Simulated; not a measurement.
# Al2O3: symmetry broken, then relaxed, part 2 of 4

Aim: for Al2O3, relax the cell and break the symmetry and see whether a relaxation comes back.

DFT r2SCAN, scalar-relativistic, plane waves, PAW.

**3. Relaxing cell and atoms**

Input file input.yaml:

```yaml
crystal:
  lattice:
    - [3.017482544, 0.0, 0.0]
    - [-1.508741272, 2.6132165386, 0.0]
    - [0.0, 0.0, 7.5746360022]
  atoms:
    - { symbol: Al, position: [0.0, 0.0, 0.277951] }
    - { symbol: Al, position: [0.0, 0.0, 0.722049] }
    - { symbol: O, position: [0.33333333, 0.66666667, 0.199454] }
    - { symbol: O, position: [0.66666667, 0.33333333, 0.800546] }
    - { symbol: O, position: [0.0, 0.0, 0.5] }
basis:
  ecutwfc: 500
kpoints:
  mp_grid: { grid: [12, 12, 4] }
hamiltonian:
  xc: r2scan
scf:
  occupations: { method: gaussian, width: 0.02 }
output:
  forces: true
  stress: true
  eigenvalues: true
  write_density: true
  write_potential: true
  elf: true
  volumetric_format: npy
relax:
  adjacent_minimum: "off"
  f_tol: 0.005
  max_steps: 80
  cell: { stress_tol: 0.05 }
```

Launch:

```console
$ dft run input.yaml --threads 1 --pin off --max-ram 2560MiB --backend cpu --events-out ev --progress --plain --runs-dir out
```

Standard output:

```text
Warning: RAYON_NUM_THREADS=1 ignored (pool sized by the plan → 1); use --threads N
Engine: dft, aarch64-unknown-linux-gnu
Pseudopotentials: kind: paw
Pseudopotential: Al, paw, valence charge 3, recommended cutoff 500 eV (meta_gga), Al.paw
Pseudopotential: O, paw, valence charge 6, recommended cutoff 500 eV (meta_gga), O.paw
Functional definition: r2SCAN
  parameter k0 = 0.174
  parameter k1 = 0.065
  parameter a1 = 4.9479
  exchange = r2scan_x(k0 = k0, k1 = k1, a1 = a1)
  correlation = r2scan_c
Crystal: 5 atoms, lattice volume = 59.729 Å³
Basis set: ecut = 500 eV, 1539 PW (Γ), exchange–correlation on 96×96×240 points (64 copies of the dense FFT grid, shifted against one another)
Bands: 17, of which v1, the nominal top of the filled ones, is band 12 counted from 1 (11 counted from 0)
Symmetry: 12 space group operations
Space group: P-3m1 (ITA 164), of the structure as read, at distance tolerance 3.9e-5 Å
k-points: 69 of 576
Non-local potential: Al, projectors of the file, l = 0: 2, l = 1: 2, l = 2: 1
Non-local potential: O, projectors of the file, l = 0: 2, l = 1: 2, l = 2: 1
PAW form: soft (Blöchl's): semilocal exchange-correlation on the pseudo side does not see the compensation charge
PAW frozen core: Al, regenerated for the run's functional (the file was generated under x = pbe(κ = 0.804, μ = 0.2195149727645171), c = pbe(β = 0.06672455060314922))
PAW frozen core: O, regenerated for the run's functional (the file was generated under x = pbe(κ = 0.804, μ = 0.2195149727645171), c = pbe(β = 0.06672455060314922))
PAW one-centre angular grid: Al, 302 points (default); XC on 160 Gauss nodes
PAW one-centre angular grid: O, 302 points (default); XC on 160 Gauss nodes
Initial density: superposition of atomic densities (neutral atoms: chi_scale 0, normalization atom), corrected by the library's trained network
Initial wavefunctions: pseudopotential atomic-orbital guess
Functional: x = r2scan, c = r2scan; τ floored in thin density (d = 2e-4 eV/Å³)
SCF iter   1: F=—  HF=-2793.689237 eV  |F-HF|=—  |Δ(HF+E_count)|=         —  Δρ=6.58e-3  dr2=3.16e-2  dr2_τ=2.81e-1  ethr=1.77e-3  ⟨swp⟩=6.3  Hψ=7115  notcnv=0
preconditioner: auto → none  [insulator: Δε(μ)=3.162 eV  Ē_g=16.290 eV  σ=0.020 eV  W_gap=1.00  n_scr=4 (ndim 8)  ℏωp=23.5 eV  f_vac=0.039  D(μ)=0.00/eV (n_scr^D=0)  ε∞_Penn≈3.1]
SCF iter   2: F=—  HF=-2793.827045 eV  |F-HF|=—  |Δ(HF+E_count)|=   1.38e-1  Δρ=5.05e-3  dr2=6.79e-3  dr2_τ=1.42e-3  ethr=1.32e-4  ⟨swp⟩=3.0  Hψ=3105  notcnv=0  defer=69
SCF iter   3: F=—  HF=-2793.826084 eV  |F-HF|=—  |Δ(HF+E_count)|=   9.62e-4  Δρ=2.02e-3  dr2=1.72e-3  dr2_τ=2.41e-4  ethr=2.83e-5  ⟨swp⟩=2.0  Hψ=2071  notcnv=0  defer=69
SCF iter   4: F=—  HF=-2793.825747 eV  |F-HF|=—  |Δ(HF+E_count)|=   3.36e-4  Δρ=6.70e-4  dr2=2.60e-4  dr2_τ=4.95e-5  ethr=7.18e-6  ⟨swp⟩=2.0  Hψ=2050  notcnv=0  defer=69
SCF iter   5: F=—  HF=-2793.825687 eV  |F-HF|=—  |Δ(HF+E_count)|=   6.01e-5  Δρ=1.34e-4  dr2=7.83e-6  dr2_τ=6.40e-7  ethr=1.08e-6  ⟨swp⟩=2.2  Hψ=2253  notcnv=0  defer=69
SCF iter   6: F=—  HF=-2793.825688 eV  |F-HF|=—  |Δ(HF+E_count)|=   3.74e-7  Δρ=6.22e-5  dr2=2.68e-6  dr2_τ=1.17e-7  ethr=3.26e-8  ⟨swp⟩=2.1  Hψ=1882  notcnv=0  defer=69
SCF iter   7: F=—  HF=-2793.825687 eV  |F-HF|=—  |Δ(HF+E_count)|=   2.61e-7  Δρ=2.57e-5  dr2=4.08e-7  dr2_τ=1.27e-8  ethr=1.12e-8  ⟨swp⟩=2.0  Hψ=1723  notcnv=0  defer=69
SCF iter   8: F=-2793.825687 eV  HF=-2793.825687 eV  |F-HF|=6.68e-9  |Δ(HF+E_count)|=   2.31e-8  Δρ=5.72e-6  dr2=1.98e-8  dr2_τ=6.09e-10  ethr=4.17e-10  ⟨swp⟩=12.8  Hψ=7906  notcnv=0
SCF 1 converged in 8 iterations: F = -2793.825687 eV  dr2 = 1.98e-8
relax step   1: F+E_penalty+E_count = -2793.82568728 eV  Δ(F+E_penalty+E_count) = +0.000e0 eV  max|allowed force component| = 3.902e-1 eV/Å  Δτ_max = 0.0000 Å  P = -5.508 GPa  Ω = 59.729 Å³  (8 SCF iters, dr2 threshold 1.00e-7 eV, accepted)
Crystal: 5 atoms, lattice volume = 59.403 Å³
Initial density: handed on by an earlier stage of this run
Initial wavefunctions: those handed on with the density
iter 1 solved again at ethr=2.29e-5 eV; its pass at ethr=3.10e-3 eV (dr2=5.50e-3 eV) is discarded
SCF iter   1: F=—  HF=-2793.845464 eV  |F-HF|=—  |Δ(HF+E_count)|=         —  Δρ=3.74e-3  dr2=5.67e-3  dr2_τ=5.34e-2  ethr=2.29e-5  ⟨swp⟩=1.8  Hψ=7417  notcnv=0
preconditioner: auto → none  [insulator: Δε(μ)=3.072 eV  Ē_g=16.276 eV  σ=0.020 eV  W_gap=1.00  n_scr=4 (ndim 8)  ℏωp=23.6 eV  f_vac=0.062  D(μ)=0.00/eV (n_scr^D=0)  ε∞_Penn≈3.1]
SCF iter   2: F=—  HF=-2793.851396 eV  |F-HF|=—  |Δ(HF+E_count)|=   5.93e-3  Δρ=1.59e-3  dr2=7.13e-4  dr2_τ=1.69e-4  ethr=2.29e-5  ⟨swp⟩=2.5  Hψ=2401  notcnv=0
SCF iter   3: F=—  HF=-2793.851385 eV  |F-HF|=—  |Δ(HF+E_count)|=   1.02e-5  Δρ=7.91e-4  dr2=1.53e-4  dr2_τ=2.69e-5  ethr=2.97e-6  ⟨swp⟩=2.2  Hψ=1776  notcnv=0
SCF iter   4: F=—  HF=-2793.851415 eV  |F-HF|=—  |Δ(HF+E_count)|=   2.98e-5  Δρ=2.29e-4  dr2=1.35e-5  dr2_τ=2.89e-6  ethr=6.38e-7  ⟨swp⟩=2.0  Hψ=1863  notcnv=0
SCF iter   5: F=—  HF=-2793.851415 eV  |F-HF|=—  |Δ(HF+E_count)|=  9.40e-10  Δρ=7.34e-5  dr2=2.51e-6  dr2_τ=2.94e-7  ethr=5.63e-8  ⟨swp⟩=2.0  Hψ=1863  notcnv=0
SCF iter   6: F=-2793.851415 eV  HF=-2793.851415 eV  |F-HF|=5.87e-8  |Δ(HF+E_count)|=   2.63e-7  Δρ=2.45e-5  dr2=1.64e-7  dr2_τ=3.31e-8  ethr=2.08e-9  ⟨swp⟩=10.7  Hψ=8871  notcnv=0
SCF 2 converged in 6 iterations: F = -2793.851415 eV  dr2 = 1.64e-7
relax step   2: F+E_penalty+E_count = -2793.85141482 eV  Δ(F+E_penalty+E_count) = -2.573e-2 eV  max|allowed force component| = 2.291e-1 eV/Å  Δτ_max = 0.0237 Å  P = -3.017 GPa  Ω = 59.403 Å³  energy of the carried Pulay correction = +1.189e-4 eV  (6 SCF iters, dr2 threshold 5.00e-7 eV, accepted)
Crystal: 5 atoms, lattice volume = 58.871 Å³
Basis set: ecut = 500 eV, 1515 PW (Γ), exchange–correlation on 96×96×240 points (64 copies of the dense FFT grid, shifted against one another)
iter 1 solved again at ethr=3.25e-5 eV; its pass at ethr=3.10e-3 eV (dr2=7.79e-3 eV) is discarded
SCF iter   1: F=—  HF=-2793.857534 eV  |F-HF|=—  |Δ(HF+E_count)|=         —  Δρ=4.15e-3  dr2=8.05e-3  dr2_τ=5.75e-2  ethr=3.25e-5  ⟨swp⟩=1.8  Hψ=7494  notcnv=0
preconditioner: auto → none  [insulator: Δε(μ)=3.177 eV  Ē_g=16.428 eV  σ=0.020 eV  W_gap=1.00  n_scr=4 (ndim 8)  ℏωp=23.7 eV  f_vac=0.072  D(μ)=0.00/eV (n_scr^D=0)  ε∞_Penn≈3.1]
SCF iter   2: F=—  HF=-2793.862050 eV  |F-HF|=—  |Δ(HF+E_count)|=   4.52e-3  Δρ=1.67e-3  dr2=7.94e-4  dr2_τ=2.41e-4  ethr=3.25e-5  ⟨swp⟩=2.8  Hψ=2434  notcnv=0
SCF iter   3: F=—  HF=-2793.861989 eV  |F-HF|=—  |Δ(HF+E_count)|=   6.10e-5  Δρ=7.94e-4  dr2=1.61e-4  dr2_τ=2.92e-5  ethr=3.31e-6  ⟨swp⟩=2.2  Hψ=1846  notcnv=0
SCF iter   4: F=—  HF=-2793.862013 eV  |F-HF|=—  |Δ(HF+E_count)|=   2.38e-5  Δρ=2.54e-4  dr2=1.60e-5  dr2_τ=3.81e-6  ethr=6.72e-7  ⟨swp⟩=2.0  Hψ=1863  notcnv=0
SCF iter   5: F=—  HF=-2793.862013 eV  |F-HF|=—  |Δ(HF+E_count)|=   6.33e-7  Δρ=7.76e-5  dr2=2.60e-6  dr2_τ=3.26e-7  ethr=6.67e-8  ⟨swp⟩=2.0  Hψ=1854  notcnv=0
SCF iter   6: F=-2793.862013 eV  HF=-2793.862013 eV  |F-HF|=4.34e-8  |Δ(HF+E_count)|=   2.53e-7  Δρ=2.69e-5  dr2=1.73e-7  dr2_τ=3.40e-8  ethr=2.08e-9  ⟨swp⟩=10.4  Hψ=8882  notcnv=0
SCF 3 converged in 6 iterations: F = -2793.862013 eV  dr2 = 1.73e-7
relax step   3: F+E_penalty+E_count = -2793.86201291 eV  Δ(F+E_penalty+E_count) = -1.060e-2 eV  max|allowed force component| = 8.550e-3 eV/Å  Δτ_max = 0.0242 Å  P = +0.129 GPa  Ω = 58.871 Å³  energy of the carried Pulay correction = +3.147e-4 eV  (6 SCF iters, dr2 threshold 5.00e-7 eV, accepted)
Crystal: 5 atoms, lattice volume = 58.778 Å³
iter 1 solved again at ethr=6.10e-7 eV; its pass at ethr=3.10e-3 eV (dr2=1.46e-4 eV) is discarded
SCF iter   1: F=—  HF=-2793.862155 eV  |F-HF|=—  |Δ(HF+E_count)|=         —  Δρ=6.79e-4  dr2=1.46e-4  dr2_τ=3.23e-3  ethr=6.10e-7  ⟨swp⟩=2.0  Hψ=7323  notcnv=0
preconditioner: auto → none  [insulator: Δε(μ)=3.148 eV  Ē_g=16.408 eV  σ=0.020 eV  W_gap=1.00  n_scr=4 (ndim 8)  ℏωp=23.7 eV  f_vac=0.066  D(μ)=0.00/eV (n_scr^D=0)  ε∞_Penn≈3.1]
SCF iter   2: F=—  HF=-2793.862142 eV  |F-HF|=—  |Δ(HF+E_count)|=   1.29e-5  Δρ=3.90e-4  dr2=3.78e-5  dr2_τ=3.94e-6  ethr=6.10e-7  ⟨swp⟩=2.0  Hψ=2347  notcnv=0
SCF iter   3: F=—  HF=-2793.862151 eV  |F-HF|=—  |Δ(HF+E_count)|=   9.31e-6  Δρ=1.67e-4  dr2=1.34e-5  dr2_τ=1.71e-6  ethr=1.57e-7  ⟨swp⟩=2.0  Hψ=1863  notcnv=0
SCF iter   4: F=—  HF=-2793.862148 eV  |F-HF|=—  |Δ(HF+E_count)|=   3.43e-6  Δρ=4.01e-5  dr2=7.12e-7  dr2_τ=6.00e-8  ethr=5.59e-8  ⟨swp⟩=2.0  Hψ=1863  notcnv=0
SCF iter   5: F=—  HF=-2793.862148 eV  |F-HF|=—  |Δ(HF+E_count)|=   6.00e-8  Δρ=3.04e-5  dr2=3.85e-7  dr2_τ=5.70e-8  ethr=2.96e-9  ⟨swp⟩=2.0  Hψ=1967  notcnv=0
SCF iter   6: F=-2793.862148 eV  HF=-2793.862148 eV  |F-HF|=9.61e-9  |Δ(HF+E_count)|=   8.92e-8  Δρ=6.74e-6  dr2=2.15e-8  dr2_τ=1.41e-9  ethr=3.83e-10  ⟨swp⟩=6.4  Hψ=7204  notcnv=0
SCF 4 converged in 6 iterations: F = -2793.862148 eV  dr2 = 2.15e-8
relax step   4: F+E_penalty+E_count = -2793.86214765 eV  Δ(F+E_penalty+E_count) = -1.347e-4 eV  max|allowed force component| = 2.389e-3 eV/Å  Δτ_max = 0.0058 Å  P = -0.033 GPa  Ω = 58.778 Å³  energy of the carried Pulay correction = +3.492e-4 eV  (6 SCF iters, dr2 threshold 9.20e-8 eV, accepted)
Crystal: 5 atoms, lattice volume = 58.681 Å³
iter 1 solved again at ethr=2.83e-7 eV; its pass at ethr=3.10e-3 eV (dr2=6.78e-5 eV) is discarded
SCF iter   1: F=—  HF=-2793.862162 eV  |F-HF|=—  |Δ(HF+E_count)|=         —  Δρ=4.49e-4  dr2=6.62e-5  dr2_τ=1.26e-3  ethr=2.83e-7  ⟨swp⟩=2.0  Hψ=7260  notcnv=0
preconditioner: auto → none  [insulator: Δε(μ)=3.147 eV  Ē_g=16.412 eV  σ=0.020 eV  W_gap=1.00  n_scr=4 (ndim 8)  ℏωp=23.7 eV  f_vac=0.064  D(μ)=0.00/eV (n_scr^D=0)  ε∞_Penn≈3.1]
SCF iter   2: F=—  HF=-2793.862200 eV  |F-HF|=—  |Δ(HF+E_count)|=   3.77e-5  Δρ=2.73e-4  dr2=1.81e-5  dr2_τ=2.27e-6  ethr=2.76e-7  ⟨swp⟩=2.0  Hψ=2345  notcnv=0
SCF iter   3: F=—  HF=-2793.862204 eV  |F-HF|=—  |Δ(HF+E_count)|=   4.70e-6  Δρ=1.18e-4  dr2=6.35e-6  dr2_τ=1.01e-6  ethr=7.53e-8  ⟨swp⟩=2.0  Hψ=1863  notcnv=0
SCF iter   4: F=—  HF=-2793.862204 eV  |F-HF|=—  |Δ(HF+E_count)|=   7.27e-7  Δρ=2.44e-5  dr2=2.74e-7  dr2_τ=2.56e-8  ethr=2.65e-8  ⟨swp⟩=2.0  Hψ=1818  notcnv=0
SCF iter   5: F=—  HF=-2793.862204 eV  |F-HF|=—  |Δ(HF+E_count)|=   1.26e-9  Δρ=1.74e-5  dr2=1.11e-7  dr2_τ=1.90e-8  ethr=1.14e-9  ⟨swp⟩=2.0  Hψ=1945  notcnv=0
SCF iter   6: F=—  HF=-2793.862204 eV  |F-HF|=—  |Δ(HF+E_count)|=   2.26e-8  Δρ=5.44e-6  dr2=1.10e-8  dr2_τ=7.13e-10  ethr=4.62e-10  ⟨swp⟩=2.8  Hψ=1872  notcnv=0
SCF iter   7: F=-2793.862204 eV  HF=-2793.862204 eV  |F-HF|=2.66e-10  |Δ(HF+E_count)|=   1.31e-9  Δρ=8.79e-7  dr2=4.40e-10  dr2_τ=3.30e-11  ethr=4.52e-11  ⟨swp⟩=7.0  Hψ=5974  notcnv=0
SCF 5 converged in 7 iterations: F = -2793.862204 eV  dr2 = 4.40e-10
relax step   5: F+E_penalty+E_count = -2793.86220366 eV  Δ(F+E_penalty+E_count) = -5.601e-5 eV  max|allowed force component| = 1.516e-3 eV/Å  Δτ_max = 0.0036 Å  P = -0.026 GPa  Ω = 58.681 Å³  energy of the carried Pulay correction = +3.850e-4 eV  (7 SCF iters, dr2 threshold 1.08e-8 eV, accepted)
Initial wavefunctions: pseudopotential atomic-orbital guess (no wavefunctions were taken with the density)
iter 1 solved again at ethr=8.90e-8 eV; its pass at ethr=3.10e-3 eV (dr2=2.14e-5 eV) is discarded
SCF iter   1: F=—  HF=-2793.861774 eV  |F-HF|=—  |Δ(HF+E_count)|=         —  Δρ=5.78e-5  dr2=1.85e-7  dr2_τ=7.84e-7  ethr=8.90e-8  ⟨swp⟩=3.0  Hψ=10536  notcnv=0
preconditioner: auto → none  [insulator: Δε(μ)=3.140 eV  Ē_g=16.407 eV  σ=0.020 eV  W_gap=1.00  n_scr=4 (ndim 8)  ℏωp=23.7 eV  f_vac=0.065  D(μ)=0.00/eV (n_scr^D=0)  ε∞_Penn≈3.1]
SCF iter   2: F=—  HF=-2793.861774 eV  |F-HF|=—  |Δ(HF+E_count)|=   8.38e-8  Δρ=2.88e-5  dr2=4.64e-8  dr2_τ=6.73e-8  ethr=7.72e-10  ⟨swp⟩=2.1  Hψ=2009  notcnv=0
SCF iter   3: F=—  HF=-2793.861774 eV  |F-HF|=—  |Δ(HF+E_count)|=   1.36e-7  Δρ=4.50e-6  dr2=8.24e-9  dr2_τ=1.18e-9  ethr=1.94e-10  ⟨swp⟩=2.0  Hψ=2001  notcnv=0
SCF iter   4: F=—  HF=-2793.861774 eV  |F-HF|=—  |Δ(HF+E_count)|=   2.09e-9  Δρ=7.00e-7  dr2=6.61e-11  dr2_τ=5.26e-11  ethr=3.43e-11  ⟨swp⟩=2.2  Hψ=1846  notcnv=0
SCF iter   5: F=—  HF=-2793.861774 eV  |F-HF|=—  |Δ(HF+E_count)|=  1.77e-10  Δρ=3.98e-7  dr2=7.34e-11  dr2_τ=9.73e-12  ethr=1.00e-12  ⟨swp⟩=6.0  Hψ=5161  notcnv=0
SCF iter   6: F=-2793.861774 eV  HF=-2793.861774 eV  |F-HF|=9.09e-13  |Δ(HF+E_count)|=  1.46e-11  Δρ=5.15e-8  dr2=1.18e-12  dr2_τ=3.48e-13  ethr=1.00e-12  ⟨swp⟩=4.0  Hψ=5516  notcnv=0
SCF 6 converged in 6 iterations: F = -2793.861774 eV  dr2 = 1.18e-12
relax step   6: F+E_penalty+E_count = -2793.86177425 eV  Δ(F+E_penalty+E_count) = +4.294e-4 eV  max|allowed force component| = 1.357e-3 eV/Å  Δτ_max = 0.0000 Å  P = -0.014 GPa  Ω = 58.681 Å³  stress off target by 2.54e-2 GPa  SCF on the basis re-selected at this cell (its energy is not comparable with the rows above)  (6 SCF iters)
basis re-selected at this cell: Δ(F+E_penalty+E_count) = +4.294e-4 eV, ΔP = +0.011 GPa vs the last step (what re-selecting the basis moved, of the pressure what is left beyond the Pulay correction that the steps carried, after the strain that the cell walked since its last selection, with what the two solves' SCF thresholds leave and, on support functions, any second-order correction that the steps lacked; it is no measure of the basis error at this ecutwfc). This SCF's stress stands 2.54e-2 GPa from its target on what of the cell is left free (relax.cell.stress_tol is 5.00e-2 GPa) and its largest allowed force component is 1.36e-3 eV/Å (relax.f_tol is 5.00e-3 eV/Å): within both
SCF converged after 6 iterations
Free energy (F): -2793.861774 eV
Harris-Foulkes:  -2793.861774 eV  (|F-HF|=9.09e-13)
Internal energy: -2793.861774 eV  (E = F + TS)
E sigma→0 (E₀):  -2793.861774 eV
Fermi energy:    6.365573 eV
--- Per-component energies (eV) ---
  E_band       = -72.823241
  E_kinetic    = 588.815504
  E_local      = -1357.453759  (includes V_loc(G=0)·N_el)
  E_nonlocal   = 161.172273
  E_hartree    = 508.400435
  E_xc         = -297.471599
  E_vxc        = -385.634348  (∫ρ·V_xc dr)
  E_paw        = -1428.746226  (= ΣΔE_a)
  E_vpaw       = -120.706755  (= ΣTr[D̂ρ^β])
  E_aug_tail   = 0.003240  (compensation charges beyond the density's cutoff)
  E_vtau       = 24.179725  (kinetic-family band-sum trace: ∫τ·v_τ [+ j·A + Jᵃ·Aᵃ] dr)
  E_ewald      = -968.365603
  E_core_change = -0.216039  (= ΣΔE_core)
  E_smearing   = -0.000000  (= −TS)
  E_closure    = 0.000000  (closes the sum)
  Σ components = -2793.861774   (vs F -2793.861774, Δ=0.00e0)
--- Forces (eV/Å), atoms counted from 1 ---
  atom   1  Al    -0.00000000     0.00000000    -0.00004156
  atom   2  Al     0.00000000    -0.00000000     0.00004156
  atom   3  O      0.00000000    -0.00000000     0.00135697
  atom   4  O     -0.00000000     0.00000000    -0.00135697
  atom   5  O      0.00000000     0.00000000     0.00000000
  max |Σ_I F_I| component: 2.31e-17 eV/Å
--- Stress (GPa, compression-positive) ---
       -0.008859      -0.000000      -0.000000
       -0.000000      -0.008859       0.000000
       -0.000000       0.000000      -0.025430
  P = ⅓ Tr σ = -0.0144 GPa (-0.144 kbar)
--- Band table (eV; the first three rows and the last of 69) ---
  k-point 0: bands = ["-16.0446", "-15.8689", "-13.1478", "-1.2221", "0.1021", "0.8554", "0.8554", "0.8659", "0.8659", "2.2587", "4.7955", "4.7955", "7.9354", "10.0311", "12.9797", "16.1383", "16.5156"]
  k-point 1: bands = ["-16.0216", "-15.8946", "-13.1438", "-1.3548", "0.4349", "0.8523", "0.8523", "0.8691", "0.8691", "1.9940", "4.7954", "4.7954", "8.2312", "9.6840", "13.3246", "15.1486", "17.5831"]
  k-point 2: bands = ["-15.9784", "-15.9404", "-13.1399", "-1.4589", "0.8501", "0.8501", "0.8714", "0.8714", "0.8858", "1.5860", "4.7953", "4.7953", "8.8294", "9.0477", "13.9976", "14.2636", "18.0301"]
  k-point 68: bands = ["-14.9803", "-14.9803", "-12.6313", "-1.9223", "-1.6064", "-1.6064", "-1.3340", "1.1114", "1.1473", "1.1473", "3.2344", "3.2344", "12.4801", "12.4801", "13.3194", "16.2558", "16.4902"]
--- Relaxed structure (5 steps of the walk, 5 accepted, 1 SCFs on fresh bases) ---
  F+E_penalty+E_count = -2793.86177425 eV   max|allowed force component| = 1.357e-3 eV/Å   (the final SCF, on the basis selected at the relaxed cell)
  cell:  # Å, volume = 58.6808 Å³
    - [2.9858669042194244, -7.929089790223582e-33, -2.747666184293839e-18]
    - [-1.4929334521097122, 2.585836591373219, 1.3738330921469221e-18]
    - [-6.897329445329942e-18, -7.187209573230701e-32, 7.600196800962157]
  atoms:
    - { symbol: Al, position: [9.522433454428366e-19, 5.5996336343360995e-33, 0.28091004348151666] }
    - { symbol: Al, position: [-9.52243345442836e-19, -3.772497899523933e-33, 0.7190899565184834] }
    - { symbol: O, position: [0.3333333333333333, 0.6666666666666666, 0.20452473535278806] }
    - { symbol: O, position: [0.6666666666666666, 0.3333333333333333, 0.795475264647212] }
    - { symbol: O, position: [-7.703719777548943e-34, 5.0975551593078675e-34, 0.5] }
```

Run time: 49 s. Hardware: 1 thread of Arm Neoverse V2, shared host; peak memory 0.52 GiB.

The steps of the relaxation:

| step | E - E(step 1) (eV/cell) | largest force component (eV/Å) | pressure (GPa) | volume (Å³) |
| --- | --- | --- | --- | --- |
| 1 | 0.0000 | 0.3902 | -5.51 | 59.73 |
| 2 | -0.0257 | 0.2291 | -3.02 | 59.40 |
| 3 | -0.0363 | 0.0086 | 0.13 | 58.87 |
| 4 | -0.0365 | 0.0024 | -0.03 | 58.78 |
| 5 | -0.0365 | 0.0015 | -0.03 | 58.68 |
| 6 | -0.0361 | 0.0014 | -0.01 | 58.68 |

Step 1 is the start. Step 6 repeats the geometry before it on a plane-wave basis chosen anew for that cell, so its energy need not be comparable with the rows above.

|  | before | after | change |
| --- | --- | --- | --- |
| a (Å) | 3.017 | 2.986 | -1.0 % |
| b (Å) | 3.017 | 2.986 | -1.0 % |
| c (Å) | 7.575 | 7.600 | +0.3 % |
| volume (Å³/atom) | 11.95 | 11.74 | -1.8 % |
| shortest distance (Å) | 1.682 | 1.665 | -1.0 % |
| space group (0.01 Å) | P-3m1 | P-3m1 | same |

The run keeps the 12 symmetry operations of the start, so it could not have lowered the symmetry.

Density in a lattice plane of the grid's cell (edges 2.99 and 7.60 Å, at 0.000 of the third edge), which holds Al and O.

Ten even steps from '0' (0.01 e/Å³) to '9' (7.45 e/Å³):
```
0000000000
0000000000
0000000000
0000000000
0000000000
0000000000
0000000000
1100000001
6410000014
9720000027
6410000014
1100000001
0000000000
0000000000
0000000000
0000000000
0000000000
0000000000
0000000000
0000000000
```
Columns run along the first of these edges and rows up along the second, over one cell in 10 and 20 even steps from the bottom left corner. Atoms in the plane (fractional): Al at (0.00, 0.28), Al at (1.00, 0.72), O at (1.00, 0.50).

ELF in the same plane.

Values, 12 rows by 6 columns:
```
0.02 0.06 0.24 0.34 0.24 0.06
0.03 0.23 0.62 0.68 0.62 0.23
0.04 0.08 0.67 0.69 0.67 0.08
0.00 0.03 0.12 0.20 0.12 0.03
0.83 0.80 0.37 0.04 0.37 0.80
0.23 0.78 0.60 0.04 0.60 0.78
0.83 0.80 0.37 0.04 0.37 0.80
0.00 0.03 0.12 0.20 0.12 0.03
0.04 0.08 0.67 0.69 0.67 0.08
0.03 0.23 0.62 0.68 0.62 0.23
0.02 0.06 0.24 0.34 0.24 0.06
0.01 0.01 0.01 0.01 0.01 0.01
```
Columns run along the first of these edges and rows up along the second, over one cell in 6 and 12 even steps from the bottom left corner. Atoms in the plane (fractional): Al at (0.00, 0.28), Al at (1.00, 0.72), O at (1.00, 0.50).

Both are smooth fields of the valence electrons: close to the nuclei they are not physical.

Maxima of ELF outside the ion cores: 0.86 on the O–Al line, 0.7 Å from O; 0.86 in the shell around O, 0.6 Å from O.

[end of part 2 of 4]
